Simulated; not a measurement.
**C₄H₃F₃: one molecule under many settings**

Aim: run C₄H₃F₃ under a spread of inputs, and see what each costs and gives.

Method: the settings change from run to run; program: unnamed code, Gaussian basis.

## (1) The geometry

The structure was relaxed beforehand with PBE0-D4 in a triple-zeta def2 set.

SMILES `F/C=C\C=C(F)F`, 10 atoms, charge 0, spin multiplicity 1.

Atoms are counted from 1 here; the program's logs count them from 0.

Bond lengths: F1–C2 1.338 Å, C2–C3 1.327 Å, C2–H8 1.082 Å, C3–C4 1.442 Å, C3–H9 1.083 Å, C4–C5 1.325 Å, C4–H10 1.081 Å, C5–F6 1.314 Å, C5–F7 1.311 Å. Angles: F1–C2–C3 122.0°, F1–C2–H8 112.7°, C3–C2–H8 125.3°, C2–C3–C4 124.3°, C2–C3–H9 116.6°, C4–C3–H9 119.1°, C3–C4–C5 123.1°, C3–C4–H10 120.0°, C5–C4–H10 116.8°, C4–C5–F6 125.2°, C4–C5–F7 124.7°, F6–C5–F7 110.1°.

## (2) CAM-B3LYP/cc-pVDZ

Options: finite nuclei, the search for lower states set to off.

Contents of in.yaml:

```yaml
crystal:
  periodic: [false, false, false]
  atoms:
    - {symbol: F, position_ang: [1.078872, -2.271456, 0.199065]}
    - {symbol: C, position_ang: [0.294341, -1.541180, 0.999210]}
    - {symbol: C, position_ang: [-0.146586, -0.340490, 0.645860]}
    - {symbol: C, position_ang: [0.160478, 0.300687, -0.608878]}
    - {symbol: C, position_ang: [-0.292731, 1.500872, -0.938900]}
    - {symbol: F, position_ang: [-1.064552, 2.251630, -0.186407]}
    - {symbol: F, position_ang: [-0.033142, 2.111875, -2.069759]}
    - {symbol: H, position_ang: [0.074694, -2.037577, 1.935484]}
    - {symbol: H, position_ang: [-0.776583, 0.174755, 1.360386]}
    - {symbol: H, position_ang: [0.788407, -0.200018, -1.333062]}
basis:
  gaussian: {orbitals: cc-pVDZ, nuclear_model: gaussian}
hamiltonian: {xc: {name: CAM-B3LYP}}
scf: {lower_state_search: off}
output: {forces: true}
```

On the command line:

```console
dft run in.yaml --threads 4 --pin off --events-out ev --progress --plain --max-ram 10444MiB
```

Output (excerpt; [...] marks lines left out):

```text
Functional definition: CAM-B3LYP
  name "CAM-B3LYP"
  cite "Yanai, Tew & Handy, Chem. Phys. Lett. 393, 51 (2004) doi:10.1016/j.cplett.2004.06.011"
  cite "Iikura, Tsuneda, Yanai & Hirao, J. Chem. Phys. 115, 3540 (2001) doi:10.1063/1.1383587"
  cite "Becke, Phys. Rev. A 38, 3098 (1988) doi:10.1103/PhysRevA.38.3098"
  cite "Lee, Yang & Parr, Phys. Rev. B 37, 785 (1988) doi:10.1103/PhysRevB.37.785"
  cite "Vosko, Wilk & Nusair, Can. J. Phys. 58, 1200 (1980) doi:10.1139/p80-159"
[...]
  # Exact exchange under (alpha + beta erf(omega r))/r, Becke's under what is left of 1/r.
[...]
1043 factors; integrals over basis functions are off by at most 9.2e-4 eV
337 factors; integrals over basis functions are off by at most 6.3e-6 eV
[...]
mean field -12342.25259013 eV, -453.5694168078 hartree, gradient 4.4e-6 eV, S^2 0.000000; 0 other end points of the search recorded, 0 dependent functions left out
[...]
reference -12342.25268450 eV, -453.5694202762 hartree; 27, 27 occupied and 86, 86 virtual orbitals, 1043 factors
Total energy: -12342.25268450 eV, -453.5694202762 hartree
Atom 0 at     1.078872    -2.271456     0.199065 Å, force     0.173510    -0.137460    -0.200580 eV/Å
Atom 1 at     0.294341    -1.541180     0.999210 Å, force    -0.004961     0.070609    -0.062145 eV/Å
Atom 2 at    -0.146586    -0.340490     0.645860 Å, force    -0.036866    -0.102606     0.176943 eV/Å
Atom 3 at     0.160478     0.300687    -0.608878 Å, force     0.005494     0.117839    -0.131447 eV/Å
Atom 4 at    -0.292731     1.500872    -0.938900 Å, force     0.092337    -0.170380    -0.007984 eV/Å
Atom 5 at    -1.064552     2.251630    -0.186407 Å, force    -0.215069     0.181186     0.238276 eV/Å
Atom 6 at    -0.033142     2.111875    -2.069759 Å, force     0.066478     0.155777    -0.288763 eV/Å
Atom 7 at     0.074694    -2.037577     1.935484 Å, force    -0.074009    -0.135118     0.282261 eV/Å
Atom 8 at    -0.776583     0.174755     1.360386 Å, force    -0.165833     0.160752     0.162874 eV/Å
Atom 9 at     0.788407    -0.200018    -1.333062 Å, force     0.158919    -0.140598    -0.169435 eV/Å
Dipole moment:    -0.078192    -0.051147     0.205902 e Å
Checks for a lower state left out: stability, starts, cluster_reference, orbital_swaps, neighbouring_geometries, increment
```

Run time: 1.3 s. Hardware: 4 threads of Arm Neoverse V1, shared host.

Largest force 0.369 eV/Å, dipole 1.09 D.

## (3) B2GP-PLYP/cc-pVTZ

Options: multiplicity 3, atoms shaken by 0.03 Å.

Contents of in.yaml:

```yaml
crystal:
  periodic: [false, false, false]
  atoms:
    - {symbol: F, position_ang: [1.056020, -2.253887, 0.216686]}
    - {symbol: C, position_ang: [0.295396, -1.551481, 1.082479]}
    - {symbol: C, position_ang: [-0.085829, -0.342964, 0.682887]}
    - {symbol: C, position_ang: [0.202009, 0.334124, -0.660031]}
    - {symbol: C, position_ang: [-0.281964, 1.530056, -0.909428]}
    - {symbol: F, position_ang: [-1.067448, 2.229489, -0.232070]}
    - {symbol: F, position_ang: [-0.021470, 2.121935, -2.139110]}
    - {symbol: H, position_ang: [0.074228, -2.015056, 1.901455]}
    - {symbol: H, position_ang: [-0.803580, 0.154159, 1.346206]}
    - {symbol: H, position_ang: [0.745735, -0.193770, -1.322343]}
basis:
  gaussian: {orbitals: cc-pVTZ}
magnetization: {spin_polarized: true, initial_magnetization: 2}
hamiltonian: {xc: {name: B2GP-PLYP}}
output: {forces: true}
```

Same command.

Output (excerpt; [...] marks lines left out):

```text
Functional definition: B2GP-PLYP
  name "B2GP-PLYP"
  cite "Karton, Tarnopolsky, Lamère, Schatz & Martin, J. Phys. Chem. A 112, 12868 (2008) doi:10.1021/jp801805p"
  cite "Becke, Phys. Rev. A 38, 3098 (1988) doi:10.1103/PhysRevA.38.3098"
  cite "Lee, Yang & Parr, Phys. Rev. B 37, 785 (1988) doi:10.1103/PhysRevB.37.785"
[...]
1515 factors; integrals over basis functions are off by at most 9.1e-4 eV
[...]
mean field -12320.99860492 eV, -452.7883472580 hartree, gradient 2.2e-6 eV, S^2 2.071504; 0 other end points of the search recorded, 0 dependent functions left out
7 core orbitals not correlated: weight in the atoms' cores, before any rotation towards them, 1.000 or more for the frozen orbitals, at most 0.000 for the correlated occupied ones
reference -12320.99870871 eV, -452.7883510723 hartree; 21, 19 occupied and 224, 226 virtual orbitals, 1515 factors
[...]
Atom 0 at     1.056020    -2.253887     0.216686 Å, force    -0.079601    -0.105541     0.144262 eV/Å
Atom 1 at     0.295396    -1.551481     1.082479 Å, force     3.796392    -4.176849    -2.871482 eV/Å
Atom 2 at    -0.085829    -0.342964     0.682887 Å, force    -2.176754     9.289119    -5.744287 eV/Å
Atom 3 at     0.202009     0.334124    -0.660031 Å, force    -1.712813    -3.953927     7.796303 eV/Å
Atom 4 at    -0.281964     1.530056    -0.909428 Å, force     1.281723     1.965791    -4.686242 eV/Å
Atom 5 at    -1.067448     2.229489    -0.232070 Å, force    -1.726199     1.495200     1.733565 eV/Å
Atom 6 at    -0.021470     2.121935    -2.139110 Å, force    -0.438741    -0.673204     1.726592 eV/Å
Atom 7 at     0.074228    -2.015056     1.901455 Å, force    -1.194408    -2.639859     4.483080 eV/Å
Atom 8 at    -0.803580     0.154159     1.346206 Å, force     0.470391     0.033457    -0.454927 eV/Å
Atom 9 at     0.745735    -0.193770    -1.322343 Å, force     1.780011    -1.234186    -2.126864 eV/Å
Dipole moment:    -0.147765    -0.081579     0.308889 e Å
```

Wall time 36 s (4 threads of Arm Neoverse V1, shared host); peak memory 1.3 GiB.

Largest force 11.137 eV/Å, dipole 1.69 D, ⟨S²⟩ 2.072.

## (4) CAM-B3LYP/ANO-RCC-VTZP

Set apart from the defaults: finite nuclei, D3(BJ) with three-body dispersion, relativity set to none, the search for lower states set to off.

Contents of in.yaml:

```yaml
crystal:
  periodic: [false, false, false]
  atoms:
    - {symbol: F, position_ang: [1.078872, -2.271456, 0.199065]}
    - {symbol: C, position_ang: [0.294341, -1.541180, 0.999210]}
    - {symbol: C, position_ang: [-0.146586, -0.340490, 0.645860]}
    - {symbol: C, position_ang: [0.160478, 0.300687, -0.608878]}
    - {symbol: C, position_ang: [-0.292731, 1.500872, -0.938900]}
    - {symbol: F, position_ang: [-1.064552, 2.251630, -0.186407]}
    - {symbol: F, position_ang: [-0.033142, 2.111875, -2.069759]}
    - {symbol: H, position_ang: [0.074694, -2.037577, 1.935484]}
    - {symbol: H, position_ang: [-0.776583, 0.174755, 1.360386]}
    - {symbol: H, position_ang: [0.788407, -0.200018, -1.333062]}
basis:
  gaussian: {orbitals: ANO-RCC-VTZP, nuclear_model: gaussian}
hamiltonian: {xc: {name: CAM-B3LYP}, dispersion: d3bjatm, pseudopotentials: {relativity: none}}
scf: {lower_state_search: off}
output: {forces: true}
```

Launched as before.

Output (excerpt; [...] marks lines left out):

```text
Functional definition: CAM-B3LYP
  name "CAM-B3LYP"
  cite "Yanai, Tew & Handy, Chem. Phys. Lett. 393, 51 (2004) doi:10.1016/j.cplett.2004.06.011"
  cite "Iikura, Tsuneda, Yanai & Hirao, J. Chem. Phys. 115, 3540 (2001) doi:10.1063/1.1383587"
  cite "Becke, Phys. Rev. A 38, 3098 (1988) doi:10.1103/PhysRevA.38.3098"
  cite "Lee, Yang & Parr, Phys. Rev. B 37, 785 (1988) doi:10.1103/PhysRevB.37.785"
  cite "Vosko, Wilk & Nusair, Can. J. Phys. 58, 1200 (1980) doi:10.1139/p80-159"
[...]
  # Exact exchange under (alpha + beta erf(omega r))/r, Becke's under what is left of 1/r.
[...]
1652 factors; their error is unknown
457 factors; integrals over basis functions are off by at most 1.7e-5 eV
[...]
mean field -12346.68309280 eV, -453.7322347778 hartree, gradient 3.2e-6 eV, S^2 0.000000; 0 other end points of the search recorded, 0 dependent functions left out
[...]
WARN: the results are in doubt because the basis set is contracted for relativity, which is off
[...]
Atom 2 at    -0.146586    -0.340490     0.645860 Å, force     0.017666    -0.336089     0.306921 eV/Å
Atom 3 at     0.160478     0.300687    -0.608878 Å, force    -0.016652     0.347904    -0.321758 eV/Å
Atom 4 at    -0.292731     1.500872    -0.938900 Å, force     0.185465    -0.493114     0.137192 eV/Å
Atom 5 at    -1.064552     2.251630    -0.186407 Å, force    -0.069503     0.079203     0.056055 eV/Å
Atom 6 at    -0.033142     2.111875    -2.069759 Å, force     0.010452     0.074779    -0.096419 eV/Å
Atom 7 at     0.074694    -2.037577     1.935484 Å, force     0.031436     0.045167    -0.108248 eV/Å
Atom 8 at    -0.776583     0.174755     1.360386 Å, force     0.066299    -0.054257    -0.074818 eV/Å
Atom 9 at     0.788407    -0.200018    -1.333062 Å, force    -0.063347     0.050117     0.073237 eV/Å
Dipole moment:    -0.080266    -0.071609     0.230834 e Å
In doubt: the basis set is contracted for relativity, which is off
Checks for a lower state left out: stability, starts, cluster_reference, orbital_swaps, neighbouring_geometries, increment
```

Wall time 13 s (4 threads of Arm Neoverse V1, shared host); peak memory 1.2 GiB.

Largest force 0.544 eV/Å, dipole 1.22 D. The log holds a warning on this run.

## (5) rPW86-PBE/def2-TZVPD

Set apart from the defaults: unrestricted orbitals, rVV10 dispersion, high accuracy.

Edit in.yaml of step 4 so:

```diff
@@ -14,5 +14,6 @@
 basis:
-  gaussian: {orbitals: ANO-RCC-VTZP, nuclear_model: gaussian}
-hamiltonian: {xc: {name: CAM-B3LYP}, dispersion: d3bjatm, pseudopotentials: {relativity: none}}
-scf: {lower_state_search: off}
+  gaussian: {orbitals: def2-TZVPD}
+magnetization: {spin_polarized: true, initial_magnetization: 0}
+hamiltonian: {xc: {name: rPW86-PBE}, dispersion: rvv10}
+accuracy: high
 output: {forces: true}
```

The command is unchanged.

Output (excerpt; [...] marks lines left out):

```text
Functional definition: rPW86-PBE+rVV10
  name "rPW86-PBE+rVV10"
  cite "Murray, Lee & Langreth, J. Chem. Theory Comput. 5, 2754 (2009) doi:10.1021/ct900365q"
  cite "Perdew, Burke & Ernzerhof, Phys. Rev. Lett. 77, 3865 (1996) doi:10.1103/PhysRevLett.77.3865"
  cite "Vydrov & Van Voorhis, J. Chem. Phys. 133, 244103 (2010) doi:10.1063/1.3521275"
  cite "Sabatini, Gorni & de Gironcoli, Phys. Rev. B 87, 041108(R) (2013) doi:10.1103/PhysRevB.87.041108"
  parent "pbe"
[...]
4800 factors; integrals over basis functions are off by at most 5.0e-9 eV
[...]
mean field -12368.36219322 eV, -454.5289270240 hartree, gradient 8.7e-8 eV, S^2 0.000000; 0 other end points of the search recorded, 0 dependent functions left out
[...]
reference -12368.36221041 eV, -454.5289276556 hartree; 27, 27 occupied and 268, 268 virtual orbitals, 4800 factors
Total energy: -12368.36221041 eV, -454.5289276556 hartree
Atom 0 at     1.078872    -2.271456     0.199065 Å, force     0.649735    -0.612904    -0.653756 eV/Å
Atom 1 at     0.294341    -1.541180     0.999210 Å, force    -0.365257    -0.028582     0.747039 eV/Å
Atom 2 at    -0.146586    -0.340490     0.645860 Å, force    -0.146389     0.457386    -0.176727 eV/Å
Atom 3 at     0.160478     0.300687    -0.608878 Å, force     0.162725    -0.495156     0.183140 eV/Å
Atom 4 at    -0.292731     1.500872    -0.938900 Å, force     0.189598    -0.475642     0.111376 eV/Å
Atom 5 at    -1.064552     2.251630    -0.186407 Å, force    -0.732290     0.681152     0.745685 eV/Å
Atom 6 at    -0.033142     2.111875    -2.069759 Å, force     0.271791     0.562339    -1.105214 eV/Å
Atom 7 at     0.074694    -2.037577     1.935484 Å, force    -0.032018    -0.082151     0.145951 eV/Å
Atom 8 at    -0.776583     0.174755     1.360386 Å, force    -0.099687     0.092702     0.101936 eV/Å
Atom 9 at     0.788407    -0.200018    -1.333062 Å, force     0.101792    -0.099145    -0.099430 eV/Å
Dipole moment:    -0.072151    -0.045013     0.187800 e Å
```

Run time: 71 s. Hardware: 4 threads of Arm Neoverse V1, shared host; peak memory 2.9 GiB.

Largest force 1.269 eV/Å, dipole 0.99 D, ⟨S²⟩ 0.000.

(Part 1 of 2 ends here.)
